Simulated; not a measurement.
Relaxation of a periodic cell of 17 atoms, Mg8CuO8 (host MgO, host structure Fm-3m, interstitial Cu), cell charge +1, to a largest force component of 0.03 eV/Å in at most 60 steps.

All numbers below come from DFT PBE, scalar-relativistic, plane waves, PAW. Settings: PAW set soft_1, cutoff 420 eV, k mesh 2x2x2, gaussian smearing 0.02 eV, no spin polarisation.

```xyz
17
Lattice="0.0000 4.1980 4.1980 4.1980 0.0000 4.1980 4.1980 4.1980 0.0000" Properties=species:S:1:pos:R:3:forces:R:3
Mg 0.000 0.000 0.000 -6.12 6.54 6.23
O 2.099 2.099 2.099 1.77 -1.63 -1.74
Mg 2.099 2.099 0.000 -0.46 0.42 -0.42
O 4.198 4.198 2.099 -0.02 0.04 -0.04
Mg 2.099 0.000 2.099 -0.43 -0.42 0.42
O 4.198 2.099 4.198 -0.03 -0.04 0.04
Mg 4.198 2.099 2.099 0.42 0.43 0.46
O 6.297 4.198 4.198 0.04 0.03 0.02
Mg 0.000 2.099 2.099 -6.17 -6.27 -6.58
O 2.099 4.198 4.198 1.75 1.72 1.61
Mg 2.099 4.198 2.099 5.07 5.00 -4.99
O 4.198 6.297 4.198 -2.55 -2.60 2.60
Mg 2.099 2.099 4.198 6.23 -5.84 5.85
O 4.198 4.198 6.297 -1.77 1.93 -1.93
Mg 4.198 4.198 4.198 0.42 -0.46 -0.43
O 6.297 6.297 6.297 0.04 -0.02 -0.03
Cu 9.404 7.320 7.371 1.82 1.15 -1.06
```

Task: Where does it end, and by what steps?

Result: The run converged. Limits of this set-up: coarse k mesh, a small cell, in which the defect meets its images, charged cell in a uniform background, uncorrected. After 4 steps the energy has fallen by 5.399 eV; Mg9 moved furthest, 0.24 Å.

| step | energy less start (eV) | largest force component (eV/Å) | accepted |
| --- | --- | --- | --- |
| 0 | 0.0000 | 6.583 | yes |
| 1 | -4.0259 | 2.866 | yes |
| 2 | -5.3522 | 0.506 | yes |
| 3 | -5.3947 | 0.120 | yes |
| 4 | -5.3990 | 0.012 | yes |

```xyz
17
Lattice="0.0000 4.1980 4.1980 4.1980 0.0000 4.1980 4.1980 4.1980 0.0000" Properties=species:S:1:pos:R:3
Mg -0.141 0.138 0.140
O 2.156 2.038 2.041
Mg 2.103 2.092 0.007
O 4.201 4.191 2.106
Mg 2.103 0.005 2.094
O 4.201 2.103 4.194
Mg 4.190 2.092 2.094
O 6.289 4.191 4.194
Mg -0.141 1.959 1.961
O 2.156 4.256 4.259
Mg 2.234 4.334 1.963
O 4.135 6.235 4.260
Mg 2.235 1.959 4.338
O 4.136 4.257 6.238
Mg 4.190 4.203 4.205
O 6.289 6.301 6.304
Cu 9.441 7.344 7.349
```

Whether the end is a true minimum wasn't checked by a vibrational analysis.

The run took 9.3 s on 1 thread of AMD EPYC 9B45 (Zen 5) (shared host), peak memory 0.51 GiB.
